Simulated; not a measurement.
# BaMo: what a guessed cell relaxes into, part 2 of 4

Where does this trial cell of BaMo go when cell and atoms are let free?

DFT PBE, scalar-relativistic, plane waves, PAW.

### 4 Full relaxation

Contents of input.yaml:

```yaml
crystal:
  lattice:
    - [3.83453376, 0.0, 0.0]
    - [0.0, 3.83453376, 0.0]
    - [0.0, 0.0, 3.83453376]
  atoms:
    - { symbol: Ba, position: [0.0, 0.0, 0.0] }
    - { symbol: Mo, position: [0.5, 0.5, 0.5], spin: 2.51 }
basis:
  ecutwfc: 420
kpoints:
  mp_grid: { grid: [14, 14, 14] }
hamiltonian:
  xc: pbe
scf:
  occupations: { method: gaussian, width: 0.1 }
output:
  forces: true
  stress: true
  eigenvalues: true
  populations: true
magnetization:
  spin_polarized: true
relax:
  adjacent_minimum: "off"
  f_tol: 0.01
  max_steps: 80
  cell: { stress_tol: 0.05 }
```

Launch:

```sh
$ dft run input.yaml --threads 1 --pin off --max-ram 2048MiB --backend cpu --events-out ev --progress --plain --runs-dir out
```

Output:

```text
Warning: RAYON_NUM_THREADS=1 ignored (pool sized by the plan → 1); use --threads N
Engine: dft, aarch64-unknown-linux-gnu
Pseudopotentials: kind: paw
Pseudopotential: Ba, paw, valence charge 10, recommended cutoff 420 eV (normal), Ba.paw
Pseudopotential: Mo, paw, valence charge 14, recommended cutoff 420 eV (normal), Mo.paw
Functional definition: PBE
  parameter kappa = 0.804
  parameter beta = 0.06672455060314922
  exchange = pbe_x(kappa = kappa, mu = beta*pi^2/3)
  correlation = pbe_c(beta = beta)
Crystal: 2 atoms, lattice volume = 56.382 Å³
Basis set: ecut = 420 eV, 1141 PW (Γ), exchange–correlation on 54×54×54 points (8 copies of the dense FFT grid, shifted against one another)
Bands: 18, of which v1, the nominal top of the filled ones, is band 12 counted from 1 (11 counted from 0)
Symmetry: 48 space group operations
Space group: Pm-3m (ITA 221), of the structure as read, at distance tolerance 3.8e-5 Å
Magnetic group: BNS 221.92 (UNI 1594), of the structure as read, at distance tolerance 3.8e-5 Å
k-points: 120 of 2744
Non-local potential: Ba, projectors of the file, l = 0: 3, l = 1: 2, l = 2: 2, l = 3: 2
Non-local potential: Mo, projectors of the file, l = 0: 3, l = 1: 2, l = 2: 2, l = 3: 1
PAW form: soft (Blöchl's): semilocal exchange-correlation on the pseudo side does not see the compensation charge
PAW one-centre angular grid: Ba, 194 points (default); XC on 64 Gauss nodes
PAW one-centre angular grid: Mo, 590 points (default); XC on 64 Gauss nodes
Initial density: superposition of atomic densities (chi_scale 0.1, normalization cell, long waves kept (reshape's long-wave potential 0.00 eV rms))
Starting moments: Σ|m| = 2.51 μB on 1 of 2 sites
Initial wavefunctions: pseudopotential atomic-orbital guess
Functional: x = pbe(κ = 0.804, μ = 0.2195149727645171), c = pbe(β = 0.06672455060314922)
SCF iter   1: F=—  HF=-10904.074516 eV  |F-HF|=—  |Δ(HF+E_count)|=         —  Δρ=6.96e-2 (↑6.96e-2 ↓4.25e-2)  dr2=1.57e1  dr2_m=1.27e-1  M=2.379 μB ∫|m|=2.393 μB  β_m=0.30  ethr=3.10e-3  ⟨swp⟩=8.1  Hψ=28415  notcnv=0
Mixer restart at iter 1: flushing history
preconditioner: auto → Kerker (q_TF=auto, 2.366 Å⁻¹)  [metal: Δε(μ)=0.002 eV  Ē_g=9.169 eV  σ=0.100 eV  W_gap=0.01  n_scr=18 (ndim 8)  ℏωp=18.5 eV  f_vac=0.000  D(μ)=3.22/eV (n_scr^D=26)]
spin=Collinear: Kerker preconditioning applied to the charge; magnetization (m = ρ↑ − ρ↓) channel mixes plain (no charge-response kernel on spin).
SCF iter   2: F=—  HF=-10903.253099 eV  |F-HF|=—  |Δ(HF+E_count)|=   8.21e-1  Δρ=4.02e-2 (↑4.02e-2 ↓2.86e-2)  dr2=6.04e0  dr2_m=4.73e-2  M=2.329 μB ∫|m|=2.342 μB  β_m=0.52  ethr=3.10e-3  ⟨swp⟩=3.1  Hψ=11171  notcnv=0  defer=234
SCF iter   3: F=—  HF=-10901.891822 eV  |F-HF|=—  |Δ(HF+E_count)|=    1.36e0  Δρ=1.20e-2 (↑1.20e-2 ↓7.26e-3)  dr2=1.01e-1  dr2_m=2.11e-2  M=2.347 μB ∫|m|=2.363 μB  β_m=0.76  ethr=3.10e-3  ⟨swp⟩=4.0  Hψ=11028  notcnv=0  defer=232
SCF iter   4: F=—  HF=-10902.210243 eV  |F-HF|=—  |Δ(HF+E_count)|=         —  Δρ=5.37e-3 (↑5.37e-3 ↓3.41e-3)  dr2=8.43e-3  dr2_m=8.90e-3  M=2.538 μB ∫|m|=2.563 μB  β_m=0.76  ethr=4.19e-4  ⟨swp⟩=2.3  Hψ=10177  notcnv=0  defer=237
Mixer restart at iter 4: flushing history
SCF iter   5: F=—  HF=-10902.223112 eV  |F-HF|=—  |Δ(HF+E_count)|=   1.29e-2  Δρ=2.75e-3 (↑2.75e-3 ↓1.14e-3)  dr2=5.70e-3  dr2_m=1.57e-3  M=2.567 μB ∫|m|=2.596 μB  β_m=0.88  ethr=3.51e-5  ⟨swp⟩=2.3  Hψ=7539  notcnv=0  defer=236
SCF iter   6: F=—  HF=-10902.223287 eV  |F-HF|=—  |Δ(HF+E_count)|=   1.75e-4  Δρ=8.00e-4 (↑8.00e-4 ↓3.01e-4)  dr2=5.39e-4  dr2_m=5.74e-5  M=2.582 μB ∫|m|=2.615 μB  β_m=0.84  ethr=2.38e-5  ⟨swp⟩=2.4  Hψ=7098  notcnv=0  defer=234
SCF iter   7: F=—  HF=-10902.224090 eV  |F-HF|=—  |Δ(HF+E_count)|=   8.03e-4  Δρ=1.44e-4 (↑1.44e-4 ↓1.28e-4)  dr2=3.95e-5  dr2_m=4.63e-7  M=2.582 μB ∫|m|=2.615 μB  β_m=0.92  ethr=2.24e-6  ⟨swp⟩=2.0  Hψ=7088  notcnv=0  defer=234
SCF iter   8: F=—  HF=-10902.224183 eV  |F-HF|=—  |Δ(HF+E_count)|=   9.32e-5  Δρ=6.24e-5 (↑4.75e-5 ↓6.24e-5)  dr2=8.20e-6  dr2_m=1.34e-7  M=2.583 μB ∫|m|=2.616 μB  β_m=0.96  ethr=1.65e-7  ⟨swp⟩=2.1  Hψ=6973  notcnv=0  defer=234
SCF iter   9: F=—  HF=-10902.224187 eV  |F-HF|=—  |Δ(HF+E_count)|=   4.50e-6  Δρ=1.30e-5 (↑1.30e-5 ↓6.17e-6)  dr2=2.55e-7  dr2_m=1.32e-8  M=2.583 μB ∫|m|=2.617 μB  β_m=0.98  ethr=3.42e-8  ⟨swp⟩=2.1  Hψ=6233  notcnv=0  defer=234
SCF iter  10: F=—  HF=-10902.224188 eV  |F-HF|=—  |Δ(HF+E_count)|=   1.40e-7  Δρ=1.93e-6 (↑1.93e-6 ↓1.85e-6)  dr2=1.16e-8  dr2_m=4.27e-11  M=2.583 μB ∫|m|=2.617 μB  β_m=0.99  ethr=1.06e-9  ⟨swp⟩=2.0  Hψ=6739  notcnv=0  defer=234
iter 11 did not close the SCF: its close was put off until two iterations running show no level that it waits for move by more than its bar (scf_convergence_deferred on its scf_iter line)
SCF iter  11: F=-10902.224188 eV  HF=-10902.224188 eV  |F-HF|=3.04e-9  |Δ(HF+E_count)|=   3.32e-9  Δρ=9.79e-7 (↑9.79e-7 ↓7.36e-7)  dr2=3.41e-9  dr2_m=1.24e-11  M=2.583 μB ∫|m|=2.617 μB  β_m=0.99  ethr=4.82e-11  ⟨swp⟩=7.1  Hψ=19384  notcnv=0
iter 12 did not close the SCF: its close was put off until two iterations running show no level that it waits for move by more than its bar (scf_convergence_deferred on its scf_iter line)
SCF iter  12: F=-10902.224188 eV  HF=-10902.224188 eV  |F-HF|=0.00e0  |Δ(HF+E_count)|=  5.49e-10  Δρ=4.22e-8 (↑2.87e-8 ↓4.22e-8)  dr2=2.22e-12  dr2_m=2.24e-13  M=2.583 μB ∫|m|=2.617 μB  β_m=1.00  ethr=1.42e-11  ⟨swp⟩=1.8  Hψ=11004  notcnv=0
SCF iter  13: F=-10902.224188 eV  HF=-10902.224188 eV  |F-HF|=0.00e0  |Δ(HF+E_count)|=  3.64e-12  Δρ=8.06e-9 (↑7.04e-9 ↓8.06e-9)  dr2=1.23e-13  dr2_m=2.04e-15  M=2.583 μB ∫|m|=2.617 μB  ethr=1.00e-12  ⟨swp⟩=1.1  Hψ=9617  notcnv=0
the search or the solves at the SCF's close seem to have found levels that the self-consistency loop had missed (the run counts 1). By its estimate they hold under 1e-12 electrons; where the run keeps them, the occupations were computed again with them
SCF 1 converged in 13 iterations: F = -10902.224188 eV  dr2 = 1.23e-13
relax step   1: F+E_penalty+E_count = -10902.22418763 eV  Δ(F+E_penalty+E_count) = +0.000e0 eV  max|allowed force component| = 6.386e-29 eV/Å  Δτ_max = 0.0000 Å  P = +2.015 GPa  Ω = 56.382 Å³  (13 SCF iters, dr2 threshold 1.00e-7 eV, accepted)
Crystal: 2 atoms, lattice volume = 59.125 Å³
Basis set: ecut = 420 eV, 1189 PW (Γ), exchange–correlation on 54×54×54 points (8 copies of the dense FFT grid, shifted against one another)
Initial density: handed on by an earlier stage of this run
Starting moments: Σ|m| = 2.51 μB on 1 of 2 sites; this step starts from the density that it was given
Initial wavefunctions: those handed on with the density
iter 1 solved again at ethr=7.88e-5 eV; its pass at ethr=3.10e-3 eV (dr2=1.89e-2 eV) is discarded
SCF iter   1: F=—  HF=-10902.256064 eV  |F-HF|=—  |Δ(HF+E_count)|=         —  Δρ=6.45e-3 (↑6.45e-3 ↓3.42e-3)  dr2=1.94e-2  dr2_m=1.20e-2  M=2.787 μB ∫|m|=2.822 μB  β_m=0.30  ethr=7.88e-5  ⟨swp⟩=2.0  Hψ=29471  notcnv=0
preconditioner: auto → Kerker (q_TF=auto, 2.348 Å⁻¹)  [metal: Δε(μ)=0.009 eV  Ē_g=8.583 eV  σ=0.100 eV  W_gap=0.05  n_scr=18 (ndim 8)  ℏωp=18.1 eV  f_vac=0.000  D(μ)=3.07/eV (n_scr^D=26)]
spin=Collinear: Kerker preconditioning applied to the charge; magnetization (m = ρ↑ − ρ↓) channel mixes plain (no charge-response kernel on spin).
SCF iter   2: F=—  HF=-10902.253000 eV  |F-HF|=—  |Δ(HF+E_count)|=   3.06e-3  Δρ=4.69e-3 (↑4.69e-3 ↓2.56e-3)  dr2=1.09e-2  dr2_m=6.35e-3  M=2.800 μB ∫|m|=2.835 μB  β_m=0.65  ethr=7.88e-5  ⟨swp⟩=1.2  Hψ=4368  notcnv=0
SCF iter   3: F=—  HF=-10902.248646 eV  |F-HF|=—  |Δ(HF+E_count)|=   4.35e-3  Δρ=5.41e-4 (↑5.41e-4 ↓3.26e-4)  dr2=2.37e-4  dr2_m=3.64e-5  M=2.842 μB ∫|m|=2.877 μB  β_m=0.82  ethr=4.55e-5  ⟨swp⟩=2.1  Hψ=6065  notcnv=0
SCF iter   4: F=—  HF=-10902.249854 eV  |F-HF|=—  |Δ(HF+E_count)|=   1.21e-3  Δρ=2.08e-4 (↑1.54e-4 ↓2.08e-4)  dr2=1.05e-4  dr2_m=2.27e-6  M=2.847 μB ∫|m|=2.884 μB  β_m=0.91  ethr=9.89e-7  ⟨swp⟩=2.1  Hψ=7341  notcnv=0
SCF iter   5: F=—  HF=-10902.250199 eV  |F-HF|=—  |Δ(HF+E_count)|=   3.45e-4  Δρ=1.57e-4 (↑1.17e-4 ↓1.57e-4)  dr2=8.71e-5  dr2_m=9.29e-7  M=2.848 μB ∫|m|=2.884 μB  β_m=0.96  ethr=4.36e-7  ⟨swp⟩=2.0  Hψ=5388  notcnv=0
SCF iter   6: F=—  HF=-10902.250323 eV  |F-HF|=—  |Δ(HF+E_count)|=   1.23e-4  Δρ=1.13e-4 (↑1.13e-4 ↓4.01e-5)  dr2=1.20e-5  dr2_m=1.53e-6  M=2.850 μB ∫|m|=2.886 μB  β_m=0.93  ethr=3.63e-7  ⟨swp⟩=2.1  Hψ=7339  notcnv=0
SCF iter   7: F=—  HF=-10902.250351 eV  |F-HF|=—  |Δ(HF+E_count)|=   2.80e-5  Δρ=2.21e-5 (↑2.21e-5 ↓1.35e-5)  dr2=2.07e-7  dr2_m=1.30e-7  M=2.850 μB ∫|m|=2.886 μB  β_m=0.96  ethr=5.01e-8  ⟨swp⟩=2.0  Hψ=7283  notcnv=0
SCF iter   8: F=—  HF=-10902.250352 eV  |F-HF|=—  |Δ(HF+E_count)|=   9.41e-7  Δρ=8.99e-6 (↑8.99e-6 ↓3.24e-6)  dr2=7.92e-8  dr2_m=1.06e-8  M=2.850 μB ∫|m|=2.886 μB  β_m=0.98  ethr=8.61e-10  ⟨swp⟩=2.3  Hψ=7337  notcnv=0
SCF iter   9: F=-10902.250352 eV  HF=-10902.250352 eV  |F-HF|=3.04e-8  |Δ(HF+E_count)|=   1.66e-7  Δρ=3.56e-6 (↑3.56e-6 ↓1.95e-6)  dr2=3.46e-8  dr2_m=4.80e-10  M=2.850 μB ∫|m|=2.887 μB  ethr=3.30e-10  ⟨swp⟩=4.0  Hψ=18259  notcnv=0
SCF 2 converged in 9 iterations: F = -10902.250352 eV  dr2 = 3.46e-8
relax step   2: F+E_penalty+E_count = -10902.25035192 eV  Δ(F+E_penalty+E_count) = -2.616e-2 eV  max|allowed force component| = 2.194e-30 eV/Å  Δτ_max = 0.0000 Å  P = +1.052 GPa  Ω = 59.125 Å³  energy of the carried Pulay correction = -2.257e-4 eV  (9 SCF iters, dr2 threshold 2.00e-7 eV, accepted)
Crystal: 2 atoms, lattice volume = 62.442 Å³
Basis set: ecut = 420 eV, 1213 PW (Γ), exchange–correlation on 54×54×54 points (8 copies of the dense FFT grid, shifted against one another)
iter 1 solved again at ethr=1.44e-4 eV; its pass at ethr=3.10e-3 eV (dr2=3.46e-2 eV) is discarded
SCF iter   1: F=—  HF=-10902.267347 eV  |F-HF|=—  |Δ(HF+E_count)|=         —  Δρ=7.08e-3 (↑7.08e-3 ↓2.97e-3)  dr2=3.59e-2  dr2_m=1.27e-2  M=3.048 μB ∫|m|=3.087 μB  β_m=0.30  ethr=1.44e-4  ⟨swp⟩=2.1  Hψ=31667  notcnv=0
preconditioner: auto → Kerker (q_TF=auto, 2.326 Å⁻¹)  [metal: Δε(μ)=0.005 eV  Ē_g=8.525 eV  σ=0.100 eV  W_gap=0.03  n_scr=18 (ndim 8)  ℏωp=17.6 eV  f_vac=0.000  D(μ)=2.92/eV (n_scr^D=26)]
spin=Collinear: Kerker preconditioning applied to the charge; magnetization (m = ρ↑ − ρ↓) channel mixes plain (no charge-response kernel on spin).
SCF iter   2: F=—  HF=-10902.262422 eV  |F-HF|=—  |Δ(HF+E_count)|=   4.93e-3  Δρ=4.73e-3 (↑4.73e-3 ↓2.28e-3)  dr2=1.54e-2  dr2_m=6.11e-3  M=3.055 μB ∫|m|=3.094 μB  β_m=0.59  ethr=1.44e-4  ⟨swp⟩=1.2  Hψ=4552  notcnv=0
SCF iter   3: F=—  HF=-10902.257981 eV  |F-HF|=—  |Δ(HF+E_count)|=   4.44e-3  Δρ=6.46e-4 (↑4.87e-4 ↓6.46e-4)  dr2=4.29e-4  dr2_m=6.78e-5  M=3.074 μB ∫|m|=3.113 μB  β_m=0.80  ethr=6.40e-5  ⟨swp⟩=2.0  Hψ=6590  notcnv=0
SCF iter   4: F=—  HF=-10902.259123 eV  |F-HF|=—  |Δ(HF+E_count)|=   1.14e-3  Δρ=2.16e-4 (↑1.88e-4 ↓2.16e-4)  dr2=1.41e-5  dr2_m=1.81e-5  M=3.085 μB ∫|m|=3.124 μB  β_m=0.90  ethr=1.79e-6  ⟨swp⟩=2.2  Hψ=7367  notcnv=0
SCF iter   5: F=—  HF=-10902.259133 eV  |F-HF|=—  |Δ(HF+E_count)|=   9.69e-6  Δρ=4.73e-5 (↑2.31e-5 ↓4.73e-5)  dr2=2.81e-6  dr2_m=5.10e-7  M=3.088 μB ∫|m|=3.127 μB  β_m=0.95  ethr=5.89e-8  ⟨swp⟩=2.5  Hψ=7442  notcnv=0
SCF iter   6: F=—  HF=-10902.259133 eV  |F-HF|=—  |Δ(HF+E_count)|=   1.02e-7  Δρ=2.93e-5 (↑2.93e-5 ↓9.50e-6)  dr2=1.30e-6  dr2_m=8.25e-8  M=3.090 μB ∫|m|=3.128 μB  β_m=0.97  ethr=1.17e-8  ⟨swp⟩=2.3  Hψ=6271  notcnv=0
SCF iter   7: F=—  HF=-10902.259133 eV  |F-HF|=—  |Δ(HF+E_count)|=   4.47e-7  Δρ=1.12e-5 (↑1.12e-5 ↓3.07e-6)  dr2=1.37e-7  dr2_m=1.88e-8  M=3.090 μB ∫|m|=3.128 μB  β_m=0.99  ethr=5.42e-9  ⟨swp⟩=2.0  Hψ=5903  notcnv=0
SCF iter   8: F=-10902.259133 eV  HF=-10902.259133 eV  |F-HF|=8.01e-9  |Δ(HF+E_count)|=   5.06e-8  Δρ=2.45e-6 (↑2.45e-6 ↓8.34e-7)  dr2=9.94e-9  dr2_m=6.31e-10  M=3.090 μB ∫|m|=3.129 μB  ethr=5.71e-10  ⟨swp⟩=4.0  Hψ=17871  notcnv=0
SCF 3 converged in 8 iterations: F = -10902.259133 eV  dr2 = 9.94e-9
relax step   3: F+E_penalty+E_count = -10902.25913341 eV  Δ(F+E_penalty+E_count) = -8.781e-3 eV  max|allowed force component| = 9.438e-30 eV/Å  Δτ_max = 0.0000 Å  P = -0.135 GPa  Ω = 62.442 Å³  energy of the carried Pulay correction = -4.846e-4 eV  (8 SCF iters, dr2 threshold 2.00e-7 eV, accepted)
[... 11 lines left out ...]
relax step   4: F+E_penalty+E_count = -10902.25933778 eV  Δ(F+E_penalty+E_count) = -2.044e-4 eV  max|allowed force component| = 7.126e-29 eV/Å  Δτ_max = 0.0000 Å  P = -0.006 GPa  Ω = 62.047 Å³  energy of the carried Pulay correction = -4.545e-4 eV  (7 SCF iters, dr2 threshold 4.56e-8 eV, accepted)
Initial wavefunctions: pseudopotential atomic-orbital guess (no wavefunctions were taken with the density)
iter 1 solved again at ethr=1.05e-7 eV; its pass at ethr=3.10e-3 eV (dr2=2.52e-5 eV) is discarded
SCF iter   1: F=—  HF=-10902.259725 eV  |F-HF|=—  |Δ(HF+E_count)|=         —  Δρ=8.12e-5 (↑8.12e-5 ↓7.27e-5)  dr2=8.08e-7  dr2_m=9.88e-7  M=3.062 μB ∫|m|=3.101 μB  β_m=0.65  ethr=1.05e-7  ⟨swp⟩=3.2  Hψ=38750  notcnv=0
preconditioner: auto → none  [metal: Δε(μ)=0.016 eV  Ē_g=8.553 eV  σ=0.100 eV  W_gap=0.09  n_scr=6 (ndim 8)  ℏωp=17.6 eV  f_vac=0.000  D(μ)=2.92/eV (n_scr^D=26)]
SCF iter   2: F=—  HF=-10902.259790 eV  |F-HF|=—  |Δ(HF+E_count)|=   6.47e-5  Δρ=2.80e-5 (↑2.80e-5 ↓2.53e-5)  dr2=7.83e-8  dr2_m=1.30e-7  M=3.062 μB ∫|m|=3.101 μB  β_m=0.63  ethr=3.37e-9  ⟨swp⟩=2.2  Hψ=7032  notcnv=0
SCF iter   3: F=—  HF=-10902.259799 eV  |F-HF|=—  |Δ(HF+E_count)|=   9.12e-6  Δρ=2.60e-6 (↑2.60e-6 ↓2.41e-6)  dr2=2.44e-9  dr2_m=1.76e-9  M=3.062 μB ∫|m|=3.101 μB  β_m=0.69  ethr=3.26e-10  ⟨swp⟩=2.0  Hψ=7218  notcnv=0
SCF iter   4: F=—  HF=-10902.259799 eV  |F-HF|=—  |Δ(HF+E_count)|=   3.49e-8  Δρ=1.16e-6 (↑1.16e-6 ↓9.86e-7)  dr2=3.66e-9  dr2_m=2.49e-10  M=3.062 μB ∫|m|=3.101 μB  β_m=0.69  ethr=1.02e-11  ⟨swp⟩=2.2  Hψ=7262  notcnv=0
SCF iter   5: F=—  HF=-10902.259799 eV  |F-HF|=—  |Δ(HF+E_count)|=   1.13e-8  Δρ=5.62e-7 (↑5.62e-7 ↓4.53e-7)  dr2=7.64e-11  dr2_m=1.23e-10  M=3.062 μB ∫|m|=3.101 μB  β_m=0.84  ethr=1.02e-11  ⟨swp⟩=2.0  Hψ=7160  notcnv=0
SCF iter   6: F=—  HF=-10902.259815 eV  |F-HF|=—  |Δ(HF+E_count)|=   1.58e-5  Δρ=2.07e-7 (↑2.07e-7 ↓1.95e-7)  dr2=6.90e-11  dr2_m=1.15e-11  M=3.062 μB ∫|m|=3.101 μB  β_m=0.77  ethr=1.00e-12  ⟨swp⟩=2.1  Hψ=7335  notcnv=0
SCF iter   7: F=—  HF=-10902.259815 eV  |F-HF|=—  |Δ(HF+E_count)|=  1.89e-10  Δρ=9.19e-8 (↑9.19e-8 ↓8.28e-8)  dr2=2.80e-12  dr2_m=3.76e-12  M=3.062 μB ∫|m|=3.101 μB  β_m=0.89  ethr=1.00e-12  ⟨swp⟩=2.2  Hψ=5702  notcnv=0
SCF iter   8: F=-10902.259815 eV  HF=-10902.259815 eV  |F-HF|=5.46e-12  |Δ(HF+E_count)|=  2.18e-11  Δρ=3.10e-8 (↑3.10e-8 ↓1.47e-8)  dr2=1.09e-12  dr2_m=1.90e-13  M=3.062 μB ∫|m|=3.101 μB  ethr=1.00e-12  ⟨swp⟩=4.7  Hψ=18619  notcnv=0
SCF 5 converged in 8 iterations: F = -10902.259815 eV  dr2 = 1.09e-12
relax step   5: F+E_penalty+E_count = -10902.25981471 eV  Δ(F+E_penalty+E_count) = -4.769e-4 eV  max|allowed force component| = 1.262e-29 eV/Å  Δτ_max = 0.0000 Å  P = -0.004 GPa  Ω = 62.047 Å³  stress off target by 3.75e-3 GPa  SCF on the basis re-selected at this cell (its energy is not comparable with the rows above)  (8 SCF iters)
basis re-selected at this cell: Δ(F+E_penalty+E_count) = -4.769e-4 eV, ΔP = +0.003 GPa vs the last step (what re-selecting the basis moved, of the pressure what is left beyond the Pulay correction that the steps carried, after the strain that the cell walked since its last selection, with what the two solves' SCF thresholds leave and, on support functions, any second-order correction that the steps lacked; it is no measure of the basis error at this ecutwfc). This SCF's stress stands 3.75e-3 GPa from its target on what of the cell is left free (relax.cell.stress_tol is 5.00e-2 GPa) and its largest allowed force component is 1.26e-29 eV/Å (relax.f_tol is 1.00e-2 eV/Å): within both
SCF converged after 8 iterations
Magnetization: 3.0622 μB (13.5311 up, 10.4689 down)
Absolute magnetization: 3.1008 μB (∫|ρ↑−ρ↓|, with the PAW one-centre terms)
Spin contamination: 0.0526 ħ² per cell (⟨S²⟩ above its minimum at these occupations)
Per-site moments (μB) at R_I (Å): [(0.09306295692897568, 1.4142538333045205), (2.6303875455978236, 1.4142538333045205)]
Free energy (F): -10902.259815 eV
Harris-Foulkes:  -10902.259815 eV  (|F-HF|=5.46e-12)
Internal energy: -10902.245194 eV  (E = F + TS)
E sigma→0 (E₀):  -10902.252504 eV
Entropy (-TS):   -0.014621 eV (-7.310 meV/atom)
Fermi energy:    10.916907 eV
--- Per-component energies (eV) ---
  E_band       = -204.644094
  E_kinetic    = 608.685960
  E_local      = -1529.958685  (includes V_loc(G=0)·N_el)
  E_nonlocal   = 205.713714
  E_hartree    = 527.193741
  E_xc         = -349.068037
  E_vxc        = -361.337283  (∫ρ·V_xc dr)
  E_paw        = -8429.073836  (= ΣΔE_a)
  E_vpaw       = -182.135365  (= ΣTr[D̂ρ^β])
  E_aug_tail   = 0.000043  (compensation charges beyond the density's cutoff)
  E_ewald      = -1935.738095
  E_smearing   = -0.014621  (= −TS)
  E_closure    = -0.000000  (closes the sum)
  Σ components = -10902.259815   (vs F -10902.259815, Δ=0.00e0)
--- Forces (eV/Å), atoms counted from 1 ---
  atom   1  Ba     0.00000000     0.00000000    -0.00000000
  atom   2  Mo     0.00000000     0.00000000     0.00000000
  max |Σ_I F_I| component: 2.63e-29 eV/Å
--- Stress (GPa, compression-positive) ---
       -0.003753       0.000000       0.000000
        0.000000      -0.003753       0.000000
        0.000000       0.000000      -0.003753
  P = ⅓ Tr σ = -0.0038 GPa (-0.038 kbar)
--- Band table (eV; the first three rows and the last of 240) ---
  k-point 0 ↑: bands = ["-50.2776", "-24.4484", "-24.4484", "-24.4484", "-16.3285", "-1.3057", "-1.3057", "-1.3057", "7.0192", "8.6660", "8.6660", "10.1405", "10.1405", "10.1405", "14.1206", "14.1206", "16.7871", "16.7871"]
  k-point 1 ↑: bands = ["-50.2776", "-24.4494", "-24.4483", "-24.4483", "-16.3249", "-1.3567", "-1.3034", "-1.3034", "7.1114", "8.6926", "8.7299", "10.1364", "10.1364", "10.1491", "14.0379", "14.1477", "16.3697", "16.3697"]
  k-point 2 ↑: bands = ["-50.2775", "-24.4523", "-24.4481", "-24.4481", "-16.3146", "-1.4950", "-1.2970", "-1.2970", "7.3746", "8.7700", "8.9099", "10.1264", "10.1264", "10.1734", "13.8100", "14.1769", "15.6929", "15.6929"]
  k-point 119 ↓: bands = ["-48.7380", "-22.7498", "-22.7498", "-22.7498", "-16.0849", "-1.8746", "-1.8746", "-1.8746", "11.0274", "11.0274", "11.0274", "11.9238", "11.9238", "11.9238", "12.7518", "12.7518", "14.5667", "18.4646"]
--- Relaxed structure (4 steps of the walk, 4 accepted, 1 SCFs on fresh bases) ---
  F+E_penalty+E_count = -10902.25981471 eV   max|allowed force component| = 1.262e-29 eV/Å   (the final SCF, on the basis selected at the relaxed cell)
  cell:  # Å, volume = 62.0467 Å³
    - [3.9588840308403634, 3.530871564709932e-33, -1.2839532962581572e-34]
    - [3.0172902462066697e-33, 3.9588840308403634, 1.2839532962581572e-34]
    - [1.0271626370065257e-33, 1.2839532962581572e-34, 3.9588840308403634]
  atoms:
    - { symbol: Ba, position: [-1.533119993158024e-38, -2.5980619531197564e-46, -3.1976147115320086e-46] }
    - { symbol: Mo, position: [0.49999999999999994, 0.49999999999999994, 0.49999999999999994] }
--- Löwdin populations: 2 sites ---
  site symbol       q [e]    m [muB]
     0     Ba      8.6368     0.0040
     1     Mo     14.7361     3.0468
  spilling = 0.026131 (of n_electrons = 24.000000)
```

Wall time 1.7 min (1 thread of Arm Neoverse V1, shared host); peak memory 0.5 GiB.

Step by step:

```
step  E - E(step 1) (eV/cell)  largest force component (eV/Å)  pressure (GPa)  volume (Å³)
   1                   0.0000                          0.0000            2.02        56.38
   2                  -0.0262                          0.0000            1.05        59.13
   3                  -0.0349                          0.0000           -0.13        62.44
   4                  -0.0351                          0.0000           -0.01        62.05
   5                  -0.0356                          0.0000            0.00        62.05
```

Step 1 is the start. Step 5 repeats the geometry before it on a plane-wave basis chosen anew for that cell, so its energy need not be comparable with the rows above.

|  | before | after | change |
| --- | --- | --- | --- |
| a (Å) | 3.835 | 3.959 | +3.2 % |
| b (Å) | 3.835 | 3.959 | +3.2 % |
| c (Å) | 3.835 | 3.959 | +3.2 % |
| volume (Å³/atom) | 28.19 | 31.02 | +10.0 % |
| shortest distance (Å) | 3.321 | 3.428 | +3.2 % |
| space group (0.01 Å) | Pm-3m | Pm-3m | same |

Forces and stress were held to the start's 48 operations: a distortion of lower symmetry was not tested.

By site:

| atom | moment in the atom's sphere (μB) | Löwdin electrons |
| --- | --- | --- |
| Ba1 | 0.09 | 8.64 |
| Mo2 | 2.63 | 14.74 |

The Löwdin counts miss 0.63 of the 24 electrons, which the atomic orbitals do not span, so they are no charges.

[end of part 2 of 4]
